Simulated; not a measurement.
Molecular dynamics of LiTaGeO5

input.yaml

```yaml
crystal:
  lattice:
    - [0.094786, 4.0594, 6.516935]
    - [0.094786, -4.0594, 6.516935]
    - [7.5773, 0.0, 0.0]
  atoms:
    - { symbol: Li, position: [0.1878, 0.5622, 0.125] }
    - { symbol: Li, position: [0.3122, 0.9378, 0.375] }
    - { symbol: Ta, position: [0.0, 0.0, 0.0] }
    - { symbol: Ta, position: [0.25, 0.25, 0.75] }
    - { symbol: Ge, position: [0.98546, 0.26454, 0.375] }
    - { symbol: Ge, position: [0.51454, 0.23546, 0.125] }
    - { symbol: O, position: [0.9423, 0.8077, 0.125] }
    - { symbol: O, position: [0.5577, 0.6923, 0.375] }
    - { symbol: O, position: [0.42375, 0.42675, 0.27385] }
    - { symbol: O, position: [0.32325, 0.32625, 0.97615] }
    - { symbol: O, position: [0.07625, 0.07325, 0.22615] }
    - { symbol: O, position: [0.17675, 0.17375, 0.52385] }
    - { symbol: O, position: [0.7669, 0.2931, 0.4708] }
    - { symbol: O, position: [0.9569, 0.4831, 0.2792] }
    - { symbol: O, position: [0.7331, 0.2069, 0.0292] }
    - { symbol: O, position: [0.5431, 0.0169, 0.2208] }
    - { symbol: Li, position: [0.6878, 0.0622, 0.625] }
    - { symbol: Li, position: [0.8122, 0.4378, 0.875] }
    - { symbol: Ta, position: [0.5, 0.5, 0.5] }
    - { symbol: Ta, position: [0.75, 0.75, 0.25] }
    - { symbol: Ge, position: [0.48546, 0.76454, 0.875] }
    - { symbol: Ge, position: [0.01454, 0.73546, 0.625] }
    - { symbol: O, position: [0.4423, 0.3077, 0.625] }
    - { symbol: O, position: [0.0577, 0.1923, 0.875] }
    - { symbol: O, position: [0.92375, 0.92675, 0.77385] }
    - { symbol: O, position: [0.82325, 0.82625, 0.47615] }
    - { symbol: O, position: [0.57625, 0.57325, 0.72615] }
    - { symbol: O, position: [0.67675, 0.67375, 0.02385] }
    - { symbol: O, position: [0.2669, 0.7931, 0.9708] }
    - { symbol: O, position: [0.4569, 0.9831, 0.7792] }
    - { symbol: O, position: [0.2331, 0.7069, 0.5292] }
    - { symbol: O, position: [0.0431, 0.5169, 0.7208] }
basis:
  ecutwfc: 420.0
kpoints:
  mp_grid: { grid: [1, 1, 1] }
hamiltonian:
  xc: pbe
  dispersion: d3bj
scf:
  occupations: { method: fermi_dirac, width: 0.05 }
  lower_state_search: "off"
md:
  timestep: 1.5
  n_steps: 150
  ensemble: npt_langevin
  temperature: 1500.0
  initial_velocities: maxwell_boltzmann
  seed: 676152
  friction: 0.005
  pressure: 10.0
  fix_cell: [shape]
```

Launched with:

```bash
$ dft run input.yaml --threads 1 --pin off --max-ram 3072MiB --backend cpu --events-out ev --progress --plain --runs-dir out
```

It starts from an unrelaxed structure (largest force component 0.50 eV/Å).

Output, in part (step lines):

```
md step     0: t =     0.00 fs  T =  1453.1 K  F+E_penalty+E_count = -69106.19008523 eV  E_kin = 6.010590 eV  conserved = -69075.93124973 eV  P_inst = 5.7404 GPa  V = 400.9126 Å³  selection 1  (8 SCF iters)
[... lines left out ...]
```

The steps, from the saved trajectory:

```tsv
time (fs)	T (K)	potential energy less start (eV)	conserved less start (meV/atom)	P (GPa)	volume (Å³)
0.0	1453	0.000	0.00	5.7	400.9
7.5	1033	2.004	0.66	5.8	400.3
15.0	778	3.409	0.59	4.3	398.9
22.5	740	3.611	0.57	2.9	396.5
30.0	847	3.354	0.45	4.2	392.4
37.5	924	3.428	0.45	7.1	388.1
45.0	924	3.803	0.43	10.4	384.1
52.5	903	4.320	0.48	13.2	380.8
60.0	934	4.467	0.48	13.8	378.3
67.5	1056	4.293	0.35	12.6	376.4
75.0	875	5.490	0.57	11.9	375.3
82.5	864	5.955	0.47	11.6	374.5
90.0	933	5.444	0.46	11.5	374.2
97.5	1333	4.387	0.31	11.5	374.3
105.0	1459	4.492	0.24	12.5	374.4
112.5	1170	5.426	0.54	11.6	375.7
120.0	1048	5.497	0.21	8.7	377.9
127.5	872	6.627	0.74	7.7	379.7
135.0	1261	5.142	0.07	5.1	380.7
142.5	1278	5.468	0.31	5.5	380.6
150.0	1162	6.000	0.49	7.2	379.6
157.5	1438	5.370	0.18	8.1	378.0
165.0	1287	6.342	0.34	10.1	376.6
172.5	1153	7.053	0.37	11.8	375.6
180.0	1291	6.497	0.30	12.2	374.0
187.5	1419	6.210	0.23	13.1	372.7
195.0	1187	6.595	0.39	13.8	371.8
202.5	1154	6.416	0.48	13.9	371.4
210.0	1420	5.303	0.24	13.0	371.3
217.5	1306	5.721	0.42	12.9	371.3
225.0	1250	6.023	0.33	12.0	371.3
```

All steps were run. The conserved energy stayed within 0.74 meV per atom of its start (net change 0.33 meV per atom), so the integration is sound. The mean temperature of the second half is 18 % below the set value. A run of 0.23 ps of so small a system gives no equilibrium averages. Limits of this set-up: coarse k mesh. The cell's volume went from 401 to 371 Å³.

Mean squared displacements from the first frame to the last, about the centre of mass, the cell's change included: Li 0.34 Å², Ta 0.06 Å², Ge 0.05 Å², O 0.12 Å².

Last frame:

```xyz
32
Lattice="0.0924 3.9570 6.3526 0.0924 -3.9570 6.3526 7.3862 0.0000 0.0000" Properties=species:S:1:pos:R:3
Li 0.968 -1.359 4.442
Li 2.710 -2.175 8.500
Ta -0.075 0.206 0.004
Ta 5.609 0.248 3.112
Ge 2.960 3.306 7.571
Ge 1.123 1.469 4.609
O 0.979 0.850 11.067
O 2.693 -0.157 7.878
O 2.159 0.176 5.098
O 7.459 0.270 3.739
O 1.774 0.668 0.945
O 3.909 0.576 2.116
O 3.287 2.451 6.112
O 2.335 2.345 9.045
O 0.597 2.429 5.950
O 1.873 2.508 3.583
Li 4.106 2.379 4.227
Li 6.758 1.913 7.539
Ta 3.671 0.090 6.216
Ta 1.975 0.579 9.442
Ge 6.715 -0.809 7.807
Ge 4.867 -2.720 4.484
O 4.622 0.679 4.620
O 6.211 -0.435 1.365
O 5.922 0.042 11.706
O 3.784 0.326 10.115
O 5.356 0.436 7.290
O 0.119 0.603 8.635
O 7.355 -1.576 6.468
O 5.915 -1.724 9.166
O 4.211 -1.680 5.835
O 6.034 -1.785 3.729
```

Time of the run: 11 min on 1 thread of Arm Neoverse V2, on a shared host, peak memory 0.59 GiB.
